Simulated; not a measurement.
# SrMg (P-6m2) in the unnamed code: convergence with k mesh

Aim: find how far k mesh must go before the results for SrMg settle, at PBEsol. This setting moves, with any that are tied to it; all else stays.

Everything below comes from runs of the unnamed code. Logs are shortened: lines on timing, memory, paths and dates and some standing lists are left out, and cuts for length are marked.

## (1) Starting point

Symmetry: P-6m2, No. 187, hexagonal system. The conventional cell has a = 4.052 Å, b = 4.052 Å, c = 5.589 Å, α = 90.00°, β = 90.00°, γ = 120.00°. Sr (site symmetry -6m2) is surrounded by 6 Mg at 3.64 Å and 6 Sr at 4.05 Å. Around Mg (site symmetry -6m2) lie 6 Sr at 3.64 Å and 6 Mg at 4.05 Å.

The cell comes from a database or a generator and needn't be the stable form of this composition.

## (2) With k mesh 2 × 2 × 2

Contents of input.yaml:

```yaml
crystal:
  lattice:
    - [4.0516743361, 0.0, 0.0]
    - [-2.0258371681, 3.508852903, 0.0]
    - [0.0, 0.0, 5.58938]
  atoms:
    - { symbol: Sr, position: [0.0, 0.0, 0.0] }
    - { symbol: Mg, position: [0.6666666667, 0.3333333333, 0.5] }
hamiltonian:
  xc: pbesol
  pseudopotentials: { kind: paw, source: jth, xc_functional: pbe }
kpoints:
  mp_grid: { grid: [2, 2, 2] }
scf:
  occupations: { method: fermi_dirac, width: 0.1 }
output:
  forces: true
  stress: true
  eigenvalues: true
```

Potentials or basis: JTH PAW.

On the command line:

```console
$ dft run input.yaml --threads 2 --pin off --max-ram 5632MiB --backend cpu --events-out ev --progress --plain --runs-dir out
```

Run time: 0.55 s. Hardware: 2 threads of Arm Neoverse V2, shared host; peak memory 0.33 GiB.

What came out:

```yaml
Free_energy: -5400.9117 eV
Pressure: -1.5 GPa
```

## (3) With k mesh 3 × 3 × 2

input.yaml: that of step 2 with these lines changed.

```diff
@@ -12,3 +12,3 @@
 kpoints:
-  mp_grid: { grid: [2, 2, 2] }
+  mp_grid: { grid: [3, 3, 2] }
 scf:
```

Potentials or basis: JTH PAW.

On the command line:

```console
$ dft run input.yaml --threads 2 --pin off --max-ram 5632MiB --backend cpu --events-out ev --progress --plain --runs-dir out
```

Run time: 0.8 s. Hardware: 2 threads of Arm Neoverse V2, shared host; peak memory 0.35 GiB.

What came out:

```
Free energy            : -5400.6344 eV
Pressure               : -0.7 GPa
Band gap on the k mesh : none (metal or under the smearing width)
```

## (4) With k mesh 4 × 4 × 3

input.yaml: that of step 3 with these lines changed.

```diff
@@ -12,3 +12,3 @@
 kpoints:
-  mp_grid: { grid: [3, 3, 2] }
+  mp_grid: { grid: [4, 4, 3] }
 scf:
```

On the command line:

```console
$ dft run input.yaml --threads 2 --pin off --max-ram 5632MiB --backend cpu --events-out ev --progress --plain --runs-dir out
```

Run time: 0.97 s. Hardware: 2 threads of Arm Neoverse V2, shared host; peak memory 0.36 GiB.

Results:

* Free energy: -5400.7465 eV
* Pressure: -0.4 GPa
* Band gap on the k mesh: none (metal or under the smearing width)

## (5) With k mesh 6 × 6 × 4

input.yaml: that of step 4 with these lines changed.

```diff
@@ -12,3 +12,3 @@
 kpoints:
-  mp_grid: { grid: [4, 4, 3] }
+  mp_grid: { grid: [6, 6, 4] }
 scf:
```

On the command line:

```console
$ dft run input.yaml --threads 2 --pin off --max-ram 5632MiB --backend cpu --events-out ev --progress --plain --runs-dir out
```

It took 2 s on 2 threads of Arm Neoverse V2, shared host; peak memory 0.42 GiB.

Results:

| Quantity | Value |
| --- | --- |
| Free energy | -5400.8119 eV |
| Pressure | -0.7 GPa |
| Band gap on the k mesh | none (metal or under the smearing width) |

## (6) With k mesh 7 × 7 × 5

input.yaml: that of step 5 with these lines changed.

```diff
@@ -12,3 +12,3 @@
 kpoints:
-  mp_grid: { grid: [6, 6, 4] }
+  mp_grid: { grid: [7, 7, 5] }
 scf:
```

Potentials or basis: JTH PAW.

On the command line:

```console
$ dft run input.yaml --threads 2 --pin off --max-ram 5632MiB --backend cpu --events-out ev --progress --plain --runs-dir out
```

It took 2.4 s on 2 threads of Arm Neoverse V2, shared host; peak memory 0.44 GiB.

It converged, with:

```
Free energy            : -5400.7975 eV
Pressure               : -0.6 GPa
Band gap on the k mesh : none (metal or under the smearing width)
```

## (7) With k mesh 9 × 9 × 6

input.yaml: that of step 6 with these lines changed.

```diff
@@ -12,3 +12,3 @@
 kpoints:
-  mp_grid: { grid: [7, 7, 5] }
+  mp_grid: { grid: [9, 9, 6] }
 scf:
```

On the command line:

```console
$ dft run input.yaml --threads 2 --pin off --max-ram 5632MiB --backend cpu --events-out ev --progress --plain --runs-dir out
```

Run time: 4.4 s. Hardware: 2 threads of Arm Neoverse V2, shared host; peak memory 0.51 GiB.

Results (log left out):

| Item | Value |
| --- | --- |
| Free energy | -5400.8141 eV |
| Pressure | -0.7 GPa |
| Band gap on the k mesh | none (metal or under the smearing width) |

## (8) With k mesh 10 × 10 × 7

input.yaml: that of step 7 with these lines changed.

```diff
@@ -12,3 +12,3 @@
 kpoints:
-  mp_grid: { grid: [9, 9, 6] }
+  mp_grid: { grid: [10, 10, 7] }
 scf:
```

On the command line:

```console
$ dft run input.yaml --threads 2 --pin off --max-ram 5632MiB --backend cpu --events-out ev --progress --plain --runs-dir out
```

Run time: 5.1 s. Hardware: 2 threads of Arm Neoverse V2, shared host; peak memory 0.54 GiB.

Results (log left out):

```
Free energy            : -5400.8077 eV
Pressure               : -0.7 GPa
Band gap on the k mesh : none (metal or under the smearing width)
```

## (9) With k mesh 12 × 12 × 8

input.yaml: that of step 8 with these lines changed.

```diff
@@ -12,3 +12,3 @@
 kpoints:
-  mp_grid: { grid: [10, 10, 7] }
+  mp_grid: { grid: [12, 12, 8] }
 scf:
```

Potentials or basis: JTH PAW.

On the command line:

```console
$ dft run input.yaml --threads 2 --pin off --max-ram 5632MiB --backend cpu --events-out ev --progress --plain --runs-dir out
```

The log of the run:

```text
Warning: the checks of this Sr dataset prove no rule for summing its radial tables, as where they were carried onto another mesh than they were made on, and Gregory's rule is taken, under which a leading mesh point left out moves its sums only by what lay on the interval it spanned. That does not make them correct, and they differ from Quantum ESPRESSO's on this file; a re-export a fraction of a mesh step off can move them. hamiltonian.pseudopotentials.radial_quadrature: simpson_from_first_knot sums it by `pw.x`'s rule; on a PAW file no value gives `pw.x`'s numbers. What more to know: hamiltonian.pseudopotentials.radial_quadrature, in the input reference
Warning: the checks of this Mg dataset prove no rule for summing its radial tables, as where they were carried onto another mesh than they were made on, and Gregory's rule is taken, under which a leading mesh point left out moves its sums only by what lay on the interval it spanned. That does not make them correct, and they differ from Quantum ESPRESSO's on this file; a re-export a fraction of a mesh step off can move them. hamiltonian.pseudopotentials.radial_quadrature: simpson_from_first_knot sums it by `pw.x`'s rule; on a PAW file no value gives `pw.x`'s numbers. What more to know: hamiltonian.pseudopotentials.radial_quadrature, in the input reference
Warning: RAYON_NUM_THREADS=2 ignored (pool sized by the plan → 2); use --threads N
Engine: dft, aarch64-unknown-linux-gnu
Pseudopotentials: kind: paw
Pseudopotential: Sr, paw, valence charge 10, recommended cutoff 690 eV (normal), Sr.paw
Pseudopotential: Mg, paw, valence charge 10, recommended cutoff 900 eV (normal), Mg.paw
Functional definition: PBEsol
  exchange = pbesol_x
  correlation = pbesol_c
Crystal: 2 atoms, lattice volume = 79.463 Å³
Basis set: ecut = 900 eV, 4851 PW (Γ), exchange–correlation on 80×80×120 points (8 copies of the dense FFT grid, shifted against one another)
Bands: 14, of which v1, the nominal top of the filled ones, is band 10 counted from 1 (9 counted from 0)
Symmetry: 12 space group operations
Space group: P-6m2 (ITA 187), of the structure as read, at distance tolerance 4.3e-5 Å
k-points: 95 of 1152 (time reversal used)
Non-local potential: Sr, projectors of the file, l = 0: 2, l = 1: 2, l = 2: 2
Non-local potential: Mg, projectors of the file, l = 0: 2, l = 1: 2
PAW form: soft (Blöchl's): semilocal exchange-correlation on the pseudo side does not see the compensation charge
PAW frozen core: Sr, regenerated for the run's functional, and the local potential with it (the file was generated under x = pbe(κ = 0.804, μ = 0.2195149727645171), c = pbe(β = 0.06672455060314922))
PAW frozen core: Mg, regenerated for the run's functional, and the local potential with it (the file was generated under x = pbe(κ = 0.804, μ = 0.2195149727645171), c = pbe(β = 0.06672455060314922))
PAW one-centre angular grid: Sr, 590 points (default); XC on 64 Gauss nodes
PAW one-centre angular grid: Mg, 110 points (default); XC on 64 Gauss nodes
Initial density: superposition of atomic densities (chi_scale 0.1, normalization cell, long waves kept (reshape's long-wave potential 0.00 eV rms))
Initial wavefunctions: pseudopotential atomic-orbital guess
Functional: x = pbesol(κ = 0.804, μ = 0.12345679012345678), c = pbesol(β = 0.046)
SCF iter   1: F=—  HF=-5400.989552 eV  |F-HF|=—  |Δ(HF+E_count)|=         —  Δρ=1.59e-2  dr2=5.53e-1  ethr=3.10e-3  ⟨swp⟩=6.5  Hψ=8389  notcnv=0
preconditioner: auto → Kerker (q_TF=auto, 2.168 Å⁻¹)  [metal: Δε(μ)=0.023 eV  Ē_g=3.577 eV  σ=0.100 eV  W_gap=0.06  n_scr=20 (ndim 8)  ℏωp=8.3 eV  f_vac=0.000  D(μ)=1.53/eV (n_scr^D=8)]
SCF iter   2: F=—  HF=-5400.893183 eV  |F-HF|=—  |Δ(HF+E_count)|=   9.64e-2  Δρ=1.09e-2  dr2=2.61e-1  ethr=2.76e-3  ⟨swp⟩=1.0  Hψ=2092  notcnv=0
SCF iter   3: F=—  HF=-5400.811038 eV  |F-HF|=—  |Δ(HF+E_count)|=   8.21e-2  Δρ=1.43e-3  dr2=3.48e-3  ethr=1.31e-3  ⟨swp⟩=2.0  Hψ=1856  notcnv=0
SCF iter   4: F=—  HF=-5400.810179 eV  |F-HF|=—  |Δ(HF+E_count)|=   8.59e-4  Δρ=4.38e-4  dr2=2.98e-4  ethr=1.74e-5  ⟨swp⟩=2.3  Hψ=2071  notcnv=0
SCF iter   5: F=—  HF=-5400.810112 eV  |F-HF|=—  |Δ(HF+E_count)|=   6.68e-5  Δρ=1.21e-4  dr2=1.51e-5  ethr=1.49e-6  ⟨swp⟩=2.0  Hψ=1581  notcnv=0
SCF iter   6: F=—  HF=-5400.810146 eV  |F-HF|=—  |Δ(HF+E_count)|=   3.42e-5  Δρ=6.03e-5  dr2=2.44e-6  ethr=7.56e-8  ⟨swp⟩=1.9  Hψ=1613  notcnv=0
SCF iter   7: F=-5400.810146 eV  HF=-5400.810146 eV  |F-HF|=5.35e-9  |Δ(HF+E_count)|=   2.73e-7  Δρ=8.37e-6  dr2=6.46e-8  ethr=5.00e-10  ⟨swp⟩=4.6  Hψ=7355  notcnv=0
SCF 1 converged in 7 iterations: F = -5400.810146 eV  dr2 = 6.46e-8
SCF converged after 7 iterations
Free energy (F): -5400.810146 eV
Harris-Foulkes:  -5400.810146 eV  (|F-HF|=5.35e-9)
Internal energy: -5400.756508 eV  (E = F + TS)
E sigma→0 (E₀):  -5400.783327 eV
Entropy (-TS):   -0.053638 eV (-26.819 meV/atom)
Fermi energy:    5.063193 eV
--- Per-component energies (eV) ---
  E_band       = -496.115728
  E_kinetic    = 346.816258
  E_local      = -2008.533370  (includes V_loc(G=0)·N_el)
  E_nonlocal   = -238.512700
  E_hartree    = 661.737410
  E_xc         = -215.161622
  E_vxc        = -224.091976  (∫ρ·V_xc dr)
  E_paw        = -2732.531017  (= ΣΔE_a)
  E_vpaw       = 304.728695  (= ΣTr[D̂ρ^β])
  E_aug_tail   = -0.000351  (compensation charges beyond the density's cutoff)
  E_ewald      = -1214.766123
  E_core_change = 0.195007  (= ΣΔE_core)
  E_smearing   = -0.053638  (= −TS)
  E_closure    = 0.000000  (closes the sum)
  Σ components = -5400.810146   (vs F -5400.810146, Δ=0.00e0)
--- Forces (eV/Å), atoms counted from 1 ---
  atom   1  Sr    -0.00000000     0.00000000    -0.00000000
  atom   2  Mg     0.00000000    -0.00000000    -0.00000000
  max |Σ_I F_I| component: 1.62e-17 eV/Å
--- Stress (GPa, compression-positive) ---
       -0.740389       0.000000       0.000000
       -0.000000      -0.740389       0.000000
        0.000000       0.000000      -0.512928
  P = ⅓ Tr σ = -0.6646 GPa (-6.646 kbar)
--- Band table (eV; the first three rows and the last of 95) ---
  k-point 0: bands = ["-70.9063", "-37.8530", "-37.8530", "-37.8399", "-31.0496", "-13.0885", "-12.9471", "-12.9471", "0.3716", "4.6052", "5.4928", "7.6725", "7.6725", "9.4150"]
  k-point 1: bands = ["-70.9063", "-37.8530", "-37.8530", "-37.8399", "-31.0496", "-13.0899", "-12.9471", "-12.9471", "0.4611", "4.1061", "5.9306", "7.6896", "7.6896", "9.3245"]
  k-point 2: bands = ["-70.9063", "-37.8530", "-37.8530", "-37.8399", "-31.0496", "-13.0932", "-12.9470", "-12.9470", "0.7220", "3.3304", "6.5291", "7.7328", "7.7328", "9.1386"]
  k-point 94: bands = ["-70.9062", "-37.8538", "-37.8538", "-37.8398", "-31.0275", "-13.1323", "-13.1289", "-13.0484", "3.9138", "4.7395", "5.1929", "5.6678", "5.9844", "7.4394"]
```

Run time: 8.6 s. Hardware: 2 threads of Arm Neoverse V2, shared host; peak memory 0.66 GiB.

Results:

```yaml
Free_energy: -5400.8101 eV
Pressure: -0.7 GPa
Band_gap_on_the_k_mesh: none (metal or under the smearing width)
```

## (10) Result

| k mesh | energy less the tightest run, at zero smearing (meV/atom) | pressure (GPa) | SCF cycles | CPU time (s) | peak memory (GiB) |
| --- | --- | --- | --- | --- | --- |
| 2 × 2 × 2 | -36.82 | -1.55 | 9 | 0.98 | 0.33 |
| 3 × 3 × 2 | 97.22 | -0.69 | 7 | 1.5 | 0.35 |
| 4 × 4 × 3 | 38.94 | -0.38 | 7 | 1.8 | 0.36 |
| 6 × 6 × 4 | -2.39 | -0.73 | 7 | 3.9 | 0.42 |
| 7 × 7 × 5 | 8.92 | -0.64 | 7 | 4.6 | 0.44 |
| 9 × 9 × 6 | -3.23 | -0.69 | 7 | 8.7 | 0.51 |
| 10 × 10 × 7 | 1.53 | -0.67 | 7 | 10 | 0.54 |
| 12 × 12 × 8 | 0.00 | -0.66 | 7 | 17 | 0.66 |

Against the tightest run, the pressure stays within 0.1 GPa from 6 × 6 × 4 on. Not settled before the last step: the energy (to 1 meV/atom). Meshes of other sizes hit other points, so gaps and Fermi surfaces needn't settle smoothly. The tightest run that finished is the yardstick and may itself not be fully converged.
